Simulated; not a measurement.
# CsHS: turned molecular ions, part 2 of 3

This session takes CsHS and sets out to relax the crystal and turn its molecular ions at random and compare the relaxed cells.

DFT PBE+D3(BJ), scalar-relativistic, plane waves, PAW. Earlier steps stand in the parts before.

### Step 4. The same system, input altered

Input file input.yaml:

```yaml
crystal:
  lattice:
    - [-2.86520343, 2.86520343, 3.2000434]
    - [2.86520343, -2.86520343, 3.2000434]
    - [2.86520343, 2.86520343, -3.2000434]
  atoms:
    - { symbol: Cs, position: [0.25, 0.75, 0.5] }
    - { symbol: Cs, position: [0.2709978751, 0.2709978751, 0.0] }
    - { symbol: Cs, position: [0.7290021249, 0.7290021249, 0.0] }
    - { symbol: Cs, position: [0.75, 0.25, 0.5] }
    - { symbol: H, position: [0.0808966114, 0.2380486301, 0.3189452415] }
    - { symbol: H, position: [0.2380486301, 0.9191033886, 0.1571520186] }
    - { symbol: H, position: [0.7619513699, 0.0808966114, 0.8428479814] }
    - { symbol: H, position: [0.9191033886, 0.7619513699, 0.6810547585] }
    - { symbol: S, position: [0.2371477627, 0.7520308432, 0.9891786059] }
    - { symbol: S, position: [0.2479691568, 0.2371477627, 0.4851169196] }
    - { symbol: S, position: [0.7520308432, 0.7628522373, 0.5148830804] }
    - { symbol: S, position: [0.7628522373, 0.2479691568, 0.0108213941] }
basis:
  ecutwfc: 420
kpoints:
  mp_grid: { grid: [4, 4, 4] }
hamiltonian:
  xc: pbe
  dispersion: d3bj
scf:
  occupations: { method: gaussian, width: 0.02 }
  max_iter: 100
output:
  forces: true
  eigenvalues: true
  stress: true
```

Command:

```console
> dft run input.yaml --threads 2 --pin off --max-ram 5120MiB --backend cpu --events-out ev --progress --plain --runs-dir out
```

Log, cut to the lines that bear on the results:

```text
Warning: RAYON_NUM_THREADS=2 ignored (pool sized by the plan → 2); use --threads N
[...]
Pseudopotentials: kind: paw
Pseudopotential: Cs, paw, valence charge 9, recommended cutoff 420 eV (normal), Cs.paw
Pseudopotential: H, paw, valence charge 1, recommended cutoff 420 eV (normal), H.paw
Pseudopotential: S, paw, valence charge 6, recommended cutoff 420 eV (normal), S.paw
Functional definition: PBE
[...]
Crystal: 12 atoms, lattice volume = 105.082 Å³
[...]
  atom   5  H      0.06860167   -28.11592106     0.00000000
  atom   6  H     28.11592106     0.06860167     0.00000000
  atom   7  H    -28.11592106    -0.06860167    -0.00000000
  atom   8  H     -0.06860167    28.11592106    -0.00000000
[...]
--- Stress (GPa, compression-positive) ---
      272.134660      -0.000000       0.000000
        0.000000     272.134660      -0.000000
        0.000000      -0.000000     180.526706
  P = ⅓ Tr σ = 241.5987 GPa (2415.987 kbar)
--- Band table (eV; the first three rows and the last of 14) ---
[...]
```

Run time: 2.2 s. Hardware: 2 threads of Arm Neoverse V2, shared host; peak memory 0.39 GiB.

### Step 5. A look at that input

This run ends as converged. It gives a pressure of 242 GPa and a largest force of 28.3 eV/Å, far from the sound run.

All distances are much too short, so cores begin to overlap. The shortest distance in the input is 0.96 Å, between atoms 6 (H) and 9 (S).

Fix: use the intended lattice or bond lengths.

| run | ending | energy change | pressure (GPa) | gap (eV) | force (eV/Å) | cycles | time |
| --- | --- | --- | --- | --- | --- | --- | --- |
| step 3 | converged | 0 | 0.0 | 3.48 | 0.00 | - | 28 s |
| altered | converged | +5.21 eV/atom | 241.6 | 0.00 | 28.29 | 7 | 2.2 s |

Changing the structure moves the energy by +5.21 eV/atom, and the pressure goes from 0.0 to 241.6 GPa, the gap on the mesh closes (it was 3.48 eV) and the largest force goes from 0.00 to 28.29 eV/Å.

### Step 6. Case: one molecular ion turned at random

The turn is drawn at random, with no contact under 1.9 Å.

The cell holds 4 Cs, 4 H, 4 S: a = 7.376 Å, b = 7.376 Å, c = 7.376 Å, α = 112.59°, β = 112.59°, γ = 103.40°.

### Step 7. Probe: one point at the start

Input file input.yaml:

```yaml
crystal:
  lattice:
    - [-4.0931477503, 4.0931477503, 4.5714905732]
    - [4.0931477503, -4.0931477503, 4.5714905732]
    - [4.0931477503, 4.0931477503, -4.5714905732]
  atoms:
    - { symbol: Cs, position: [0.25, 0.75, 0.5] }
    - { symbol: Cs, position: [0.2709978751, 0.2709978751, 0.0] }
    - { symbol: Cs, position: [0.7290021249, 0.7290021249, 0.0] }
    - { symbol: Cs, position: [0.75, 0.25, 0.5] }
    - { symbol: H, position: [0.2583612248, 0.3337898786, 0.4686054797] }
    - { symbol: H, position: [0.2380486301, 0.9191033886, 0.1571520186] }
    - { symbol: H, position: [0.7619513699, 0.0808966114, 0.8428479814] }
    - { symbol: H, position: [0.9191033886, 0.7619513699, 0.6810547585] }
    - { symbol: S, position: [0.2371477627, 0.7520308432, 0.9891786059] }
    - { symbol: S, position: [0.0705045435, 0.1414065142, 0.3354566814] }
    - { symbol: S, position: [0.7520308432, 0.7628522373, 0.5148830804] }
    - { symbol: S, position: [0.7628522373, 0.2479691568, 0.0108213941] }
basis:
  ecutwfc: 420
kpoints:
  mp_grid: { grid: [4, 4, 4] }
hamiltonian:
  xc: pbe
  dispersion: d3bj
scf:
  occupations: { method: gaussian, width: 0.1 }
output:
  forces: true
  stress: true
  eigenvalues: true
```

Command:

```console
> dft run input.yaml --threads 2 --pin off --max-ram 5120MiB --backend cpu --events-out ev --progress --plain --runs-dir out
```

Log:

```text
Warning: RAYON_NUM_THREADS=2 ignored (pool sized by the plan → 2); use --threads N
[... 10 set-up lines as earlier in the session ...]
Crystal: 12 atoms, lattice volume = 306.360 Å³
Basis set: ecut = 420 eV, 5995 PW (Γ), exchange–correlation on 100×100×100 points (8 copies of the dense FFT grid, shifted against one another)
Bands: 44, of which v1, the nominal top of the filled ones, is band 32 counted from 1 (31 counted from 0)
Symmetry: 1 space group operations
Space group: P1 (ITA 1), of the structure as read, at distance tolerance 6.7e-5 Å
k-points: 36 of 64 (time reversal used)
[... 10 set-up lines as earlier in the session ...]
SCF iter   1: F=—  HF=-26364.809564 eV  |F-HF|=—  |Δ(HF+E_count)|=         —  Δρ=1.71e-3  dr2=1.43e-2  ethr=1.77e-3  ⟨swp⟩=11.4  Hψ=9517  notcnv=0
preconditioner: auto → Resta (q_TF=auto, 2.102 Å⁻¹)  ε∞=3.2  [insulator: Δε(μ)=2.315 eV  Ē_g=10.756 eV  σ=0.100 eV  W_gap=1.00  n_scr=50 (ndim 8)  ℏωp=15.9 eV  f_vac=0.001  D(μ)=0.00/eV (n_scr^D=0)  ε∞_Penn≈3.2]
SCF iter   2: F=—  HF=-26364.809763 eV  |F-HF|=—  |Δ(HF+E_count)|=   1.99e-4  Δρ=8.79e-4  dr2=3.73e-3  ethr=2.23e-5  ⟨swp⟩=2.0  Hψ=2304  notcnv=0
SCF iter   3: F=—  HF=-26364.810127 eV  |F-HF|=—  |Δ(HF+E_count)|=   3.65e-4  Δρ=3.30e-4  dr2=4.89e-4  ethr=5.82e-6  ⟨swp⟩=2.0  Hψ=2426  notcnv=0
automatic band count: iteration 3 solves 41 bands in place of 44: the levels show a gap, and the empty bands left out lie too high to hold charge; the band table lists the bands solved (type scf.n_extra_bands for more)
SCF iter   4: F=—  HF=-26364.810166 eV  |F-HF|=—  |Δ(HF+E_count)|=   3.83e-5  Δρ=1.12e-4  dr2=7.25e-5  ethr=7.64e-7  ⟨swp⟩=2.0  Hψ=1850  notcnv=0
SCF iter   5: F=—  HF=-26364.810154 eV  |F-HF|=—  |Δ(HF+E_count)|=   1.13e-5  Δρ=2.46e-5  dr2=2.76e-6  ethr=1.13e-7  ⟨swp⟩=2.2  Hψ=2335  notcnv=0
SCF iter   6: F=—  HF=-26364.810157 eV  |F-HF|=—  |Δ(HF+E_count)|=   2.78e-6  Δρ=8.31e-6  dr2=4.10e-7  ethr=4.31e-9  ⟨swp⟩=2.0  Hψ=2460  notcnv=0
SCF iter   7: F=-26364.810157 eV  HF=-26364.810157 eV  |F-HF|=9.86e-9  |Δ(HF+E_count)|=   1.05e-7  Δρ=2.44e-6  dr2=2.68e-8  ethr=1.56e-10  ⟨swp⟩=10.9  Hψ=7061  notcnv=0
SCF 1 converged in 7 iterations: F = -26364.810157 eV  dr2 = 2.68e-8
SCF converged after 7 iterations
Free energy (F): -26364.810157 eV
Harris-Foulkes:  -26364.810157 eV  (|F-HF|=9.86e-9)
Internal energy: -26364.810157 eV  (E = F + TS)
E sigma→0 (E₀):  -26364.810157 eV
Fermi energy:    5.918416 eV
--- Per-component energies (eV) ---
  E_band       = -224.462641
  E_kinetic    = 1057.527416
  E_local      = -1499.417912  (includes V_loc(G=0)·N_el)
  E_nonlocal   = 241.086283
  E_hartree    = 494.904785
  E_xc         = -1126.426076
  E_vxc        = -908.177304  (∫ρ·V_xc dr)
  E_paw        = -22670.286377  (= ΣΔE_a)
  E_vpaw       = -105.286838  (= ΣTr[D̂ρ^β])
  E_aug_tail   = -0.004724  (compensation charges beyond the density's cutoff)
  E_ewald      = -2860.136664
  E_disp       = -2.056888  (pairwise vdW)
  E_smearing   = -0.000000  (= −TS)
  E_closure    = 0.000000  (closes the sum)
  Σ components = -26364.810157   (vs F -26364.810157, Δ=0.00e0)
--- Forces (eV/Å), atoms counted from 1 ---
  atom   1  Cs     0.09380932    -0.15544893     0.06161691
  atom   2  Cs    -0.08994330    -0.08693690    -0.01746512
  atom   3  Cs    -0.92548799    -0.60445896    -1.09661324
  atom   4  Cs     0.34261572    -0.21201013    -0.26655167
  atom   5  H     -0.03843852     0.01801931    -0.23777299
  atom   6  H     -0.03231649    -0.13283566    -0.09440492
  atom   7  H      0.09742090     0.08118486    -0.00430995
  atom   8  H      0.01822171    -0.00386620    -0.01373924
  atom   9  S     -0.10573102     0.08802554     0.04679401
  atom  10  S      0.55956445     2.20420168     1.62709250
  atom  11  S     -0.04727561    -0.00443570    -0.16655353
  atom  12  S      0.12758734    -1.19143936     0.16187984
  max |Σ_I F_I| component: 2.74e-5 eV/Å
--- Stress (GPa, compression-positive) ---
        1.257048      -0.047244       0.651081
       -0.047244       2.118797       0.388034
        0.651081       0.388034       0.821709
  P = ⅓ Tr σ = 1.3992 GPa (13.992 kbar)
--- Band table (eV; the first three rows and the last of 36) ---
  k-point 0: bands = ["-16.8426", "-16.7487", "-16.6675", "-16.5631", "-8.0020", "-7.6225", "-7.4302", "-7.0399", "-4.3695", "-4.1334", "-4.1101", "-4.0475", "-3.9529", "-3.8212", "-3.5687", "-3.3346", "-3.2859", "-3.2558", "-3.1249", "-3.0489", "0.0696", "0.2171", "0.4299", "0.5672", "2.8089", "3.3310", "3.5708", "3.6116", "3.6798", "3.7322", "4.0382", "4.7526", "7.0718", "7.4385", "7.6195", "7.9312", "8.0751", "8.1652", "8.3053", "8.5264", "9.0302"]
  k-point 1: bands = ["-16.8245", "-16.7579", "-16.6665", "-16.5736", "-8.0174", "-7.6463", "-7.4597", "-7.0690", "-4.2242", "-4.0059", "-3.9685", "-3.9184", "-3.8428", "-3.7332", "-3.5343", "-3.4098", "-3.3730", "-3.3345", "-3.2299", "-3.1929", "-0.0368", "0.1776", "0.3027", "0.4874", "2.7631", "3.2123", "3.3885", "3.4558", "3.5128", "3.5324", "3.9297", "4.6273", "7.5166", "7.8870", "8.1881", "8.4323", "8.5898", "8.7724", "8.8163", "8.9214", "9.3371"]
  k-point 2: bands = ["-16.7892", "-16.7837", "-16.6651", "-16.5852", "-8.0319", "-7.6727", "-7.4869", "-7.0948", "-3.9960", "-3.8033", "-3.7595", "-3.7222", "-3.6920", "-3.6133", "-3.5976", "-3.5810", "-3.5695", "-3.4168", "-3.3769", "-3.3454", "-0.1433", "0.1333", "0.1714", "0.4023", "2.7266", "3.0815", "3.2222", "3.2865", "3.3471", "3.4272", "3.8325", "4.5354", "8.2355", "8.6624", "8.8948", "9.1128", "9.2169", "9.4127", "9.5489", "9.7453", "9.8776"]
  k-point 35: bands = ["-16.8239", "-16.7635", "-16.6750", "-16.5561", "-8.1080", "-7.7595", "-7.5271", "-7.0363", "-4.0884", "-3.9633", "-3.8850", "-3.8234", "-3.7225", "-3.5437", "-3.4679", "-3.3393", "-3.2468", "-3.1958", "-3.1620", "-3.0745", "-0.3970", "-0.2034", "0.1023", "0.1296", "2.3574", "2.7599", "2.9770", "3.2429", "3.3927", "3.4308", "3.6548", "4.7382", "8.1822", "8.4226", "8.5342", "8.7659", "8.9727", "9.0542", "9.4462", "9.5169", "10.1513"]
```

It took 17 s on 2 threads of Arm Neoverse V2, shared host; peak memory 0.69 GiB.

The probe gives pressure 1.4 GPa, largest force 2.80 eV/Å, gap on this mesh 2.31 eV.

### Step 8. Full relaxation

input.yaml, as its differences from that of step 7:

```diff
@@ -26,3 +26,3 @@
 scf:
-  occupations: { method: gaussian, width: 0.1 }
+  occupations: { method: gaussian, width: 0.02 }
 output:
@@ -31 +31,6 @@
   eigenvalues: true
+relax:
+  adjacent_minimum: "off"
+  f_tol: 0.04
+  max_steps: 70
+  cell: { stress_tol: 0.2 }
```

Command:

```console
> dft run input.yaml --threads 2 --pin off --max-ram 5120MiB --backend cpu --events-out ev --progress --plain --runs-dir out
```

Log, cut to the lines that bear on the results:

```text
Warning: RAYON_NUM_THREADS=2 ignored (pool sized by the plan → 2); use --threads N
[...]
[... 5 set-up lines as earlier in the session ...]
[...]
Crystal: 12 atoms, lattice volume = 306.360 Å³
[...]
relax step   6: F+E_penalty+E_count = -26366.04153319 eV  Δ(F+E_penalty+E_count) = -4.958e-2 eV  max|allowed force component| = 1.788e-1 eV/Å  Δτ_max = 0.2000 Å  P = +0.016 GPa  Ω = 310.395 Å³  energy of the carried Pulay correction = -6.931e-4 eV  (6 SCF iters, dr2 threshold 1.20e-6 eV, accepted)
[...]
SCF iter   2: F=—  HF=-26366.061908 eV  |F-HF|=—  |Δ(HF+E_count)|=   6.88e-3  Δρ=2.97e-3  dr2=1.42e-2  ethr=8.28e-5  ⟨swp⟩=2.4  Hψ=2140  notcnv=0  defer=3
```

(Continued in part 3 of 3.)
